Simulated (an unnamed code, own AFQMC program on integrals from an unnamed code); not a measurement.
# GeO (singlet): AFQMC on the coupled-cluster ladder at distance Ge1–O2 = 1.300 Å, cc-pVDZ, part 2 of 2

unnamed code, Gaussian basis, and an in-house AFQMC program on its integrals; all values are calculated; cc-pVDZ, frozen cores. The steps go on from the part before.

**13. Phaseless AFQMC, first-order trial on RHF (settings varied)**

It reads the integrals that the CCSD(T) run on this determinant wrote.

Run with:

```bash
$ afqmc ham --method phaseless --trial mp1 --walkers 160 --populations 1 --least-time 40 --time-step 0.01 --steps-per-block 5 --equilibration-blocks 60 --max-blocks 1200 --target-error 0.00076 --factor-cut 1e-05 --seed 5804 --taylor-order 8
```

The program printed:

```text
orbitals 26  electrons 5 5  factors 197 of 463
reference energy -2150.00170337 Eh
CCSD correlation -0.25555665 Eh in 10 cycles, weight of the determinant in the CISD state 0.8997
energy of the start -2150.249909 Eh
 block  time / (1/Eh)  mean weight  energy / Eh
     1     0.050  1.0031  -2150.248863
     2     0.100  1.0000  -2150.247669
     3     0.150  1.0026  -2150.247395
     4     0.200  0.9965  -2150.248342
     5     0.250  0.9972  -2150.247386
     6     0.300  1.0040  -2150.249102
     7     0.350  0.9986  -2150.251217
     8     0.400  0.9965  -2150.250308
     9     0.450  0.9978  -2150.250586
    10     0.500  1.0009  -2150.251159
    22     1.100  0.9993  -2150.254632
    43     2.150  1.0004  -2150.261427
    64     3.200  0.9980  -2150.266162
    85     4.250  0.9987  -2150.263498
   106     5.300  1.0010  -2150.262971
   127     6.350  1.0025  -2150.263784
   148     7.400  1.0008  -2150.275495
   169     8.450  1.0028  -2150.269905
   190     9.500  1.0018  -2150.262670
   211    10.550  1.0003  -2150.265143
   232    11.600  1.0004  -2150.264805
   253    12.650  1.0034  -2150.272021
   274    13.700  0.9991  -2150.264441
   295    14.750  1.0007  -2150.267631
   316    15.800  0.9995  -2150.270493
   337    16.850  0.9995  -2150.268749
   358    17.900  0.9995  -2150.275339
   379    18.950  1.0000  -2150.267076
   400    20.000  1.0024  -2150.266739
   421    21.050  0.9994  -2150.265001
   442    22.100  0.9984  -2150.263963
   463    23.150  0.9986  -2150.268091
   484    24.200  1.0015  -2150.267337
   505    25.250  0.9996  -2150.266717
   526    26.300  0.9993  -2150.268665
   547    27.350  1.0011  -2150.264290
   568    28.400  1.0004  -2150.268701
   589    29.450  1.0012  -2150.266459
   610    30.500  1.0010  -2150.268683
   631    31.550  1.0007  -2150.265729
   652    32.600  1.0016  -2150.272503
   673    33.650  1.0034  -2150.264666
   694    34.700  1.0002  -2150.264104
   715    35.750  1.0001  -2150.265490
   736    36.800  1.0004  -2150.267359
   757    37.850  0.9992  -2150.266302
   778    38.900  1.0016  -2150.258296
   799    39.950  0.9998  -2150.265999
   820    41.000  1.0000  -2150.267354
   841    42.050  0.9995  -2150.274333
blocks merged  error / Eh  count
     1  0.000159  800
     2  0.000212  400
     4  0.000264  200
     8  0.000317  100
    16  0.000369  50
    32  0.000428  25
    64  0.000446  12
energy -2150.267108 +/- 0.000428 Eh
```

Energy -58511.7488 ± 0.0116 eV. Caveats: constraint bias not in the error.

**14. Free-projection AFQMC, CISD trial on RHF (settings varied)**

It reads the integrals that the CCSD(T) run on this determinant wrote.

Run with:

```bash
$ afqmc ham --method free --trial cisd --walkers 200 --time-step 0.05 --max-blocks 12 --target-error 0.00076 --factor-cut 0.001 --seed 7254 --times 0.0,0.5,1.0,2.0,3.0,4.0 --taylor-order 10
```

The program printed:

```text
orbitals 26  electrons 5 5  factors 127 of 463
reference energy -2150.00170337 Eh
CCSD correlation -0.25555370 Eh in 10 cycles, weight of the determinant in the CISD state 0.8997
repeat  energy at the last time / Eh  error
    10  -2150.266119  0.000801
time / (1/Eh)  energy / Eh  error  mean overlap
  0.00  -2150.257292  0.000825  1.1089
  0.50  -2150.263392  0.000490  1.1158
  1.00  -2150.264137  0.000651  1.1292
  2.00  -2150.264947  0.000779  1.1480
  3.00  -2150.265398  0.000870  1.1269
  4.00  -2150.267374  0.001971  1.1412
energy -2150.267374 +/- 0.001971 Eh
```

Energy -58511.7561 ± 0.0536 eV. Caveats: remainder of the start not in the error; error above the target.

**15. UHF**

in.yaml

```yaml
crystal:
  periodic: [false, false, false]
  atoms:
    - {symbol: Ge, position_ang: [0.000000, 0.000000, 0.000000]}
    - {symbol: O, position_ang: [0.000000, 0.000000, 1.300000]}
basis:
  gaussian: {orbitals: cc-pVDZ}
magnetization: {spin_polarized: true, initial_magnetization: 0}
hamiltonian: {xc: hf}
output: {orbitals: {seedname: orbitals}}
```

Run with:

```bash
$ dft run in.yaml --threads 1 --pin off --events-out ev --progress --plain --max-ram 1382MiB
```

The program printed:

```text
Functional definition: HF
  name "HF"
  cite "Fock, Z. Phys. 61, 126 (1930) doi:10.1007/BF01340294"
  parent pbe
  exchange = exact_x
  correlation = 0
463 factors; integrals over basis functions are off by at most 3.8e-4 eV
mean field evaluation 1: about -58500.4383 eV, gradient 3.2e1 eV
mean field evaluation 2: about -58500.4468 eV, gradient 3.2e1 eV
mean field evaluation 4: about -58504.5133 eV, gradient 1.2e0 eV
mean field evaluation 8: about -58504.5268 eV, gradient 4.3e-4 eV
mean field -58504.52677980 eV, -2150.0017033653 hartree, gradient 1.1e-5 eV, S^2 0.000000; 0 other end points of the search recorded, 0 dependent functions left out
reference -58504.52677980 eV, -2150.0017033653 hartree; 20, 20 occupied and 21, 21 virtual orbitals, 463 factors
Total energy: -58504.52677980 eV, -2150.0017033653 hartree
```

Wall time 0.21 s (1 thread of AMD EPYC 9R45 (Zen 5), shared host).

From the report: ⟨S²⟩ of the determinant 0.000 (pure singlet: 0.00).

**16. All levels side by side**

On the RHF determinant, counted from CCSDT(Q) (a yardstick, not exact):

| level | energy (eV) | from CCSDT(Q) (kJ/mol) | statistical error (kJ/mol) |
| --- | --- | --- | --- |
| HF | -58504.5268 | +694.8 |  |
| MP2 | -58511.2808 | +43.1 |  |
| CCSD | -58511.4808 | +23.8 |  |
| CCSD(T) | -58511.6883 | +3.8 |  |
| CCSDT(Q) | -58511.7278 | 0.0 |  |
| Phaseless AFQMC, CISD trial, step 0.005, 160 walkers | -58511.7274 | 0.0 | 1.0 |
| Phaseless AFQMC, single-determinant trial, step 0.005, 320 walkers | -58511.8228 | -9.2 | 5.0 |
| Free-projection AFQMC, CISD trial, step 0.03, 160 walkers | -58511.7062 | +2.1 | 1.1 |
| Phaseless AFQMC, first-order trial, step 0.01, 160 walkers | -58511.7488 | -2.0 | 1.1 |

The functionals' totals stand on their own zeros and serve differences with other points: PBE -58548.191 eV; r2SCAN -58557.548 eV; PBE0 -58549.542 eV; B3LYP -58560.092 eV; wB97M-V -58555.459 eV; B2PLYP -58545.937 eV.

**17. What came out**

The summary covers parts 1 to 2.

```
                                                      quantity              value
                                  CCSD(T) on RHF from CCSDT(Q)        +3.8 kJ/mol
              Phaseless AFQMC, CISD trial on RHF from CCSDT(Q)   0.0 ± 1.0 kJ/mol
Phaseless AFQMC, single-determinant trial on RHF from CCSDT(Q)  -9.2 ± 5.0 kJ/mol
        Free-projection AFQMC, CISD trial on RHF from CCSDT(Q)  +2.1 ± 1.1 kJ/mol
```

**Reading.** On RHF the phaseless walk with the CISD trial lies 0.0 kJ/mol from CCSDT(Q), within three error bars. Free projection has no constraint; at the last time it gives +2.1 ± 1.1 kJ/mol. Error bars are statistical and leave out the constraint, the time step and what remains of the start.
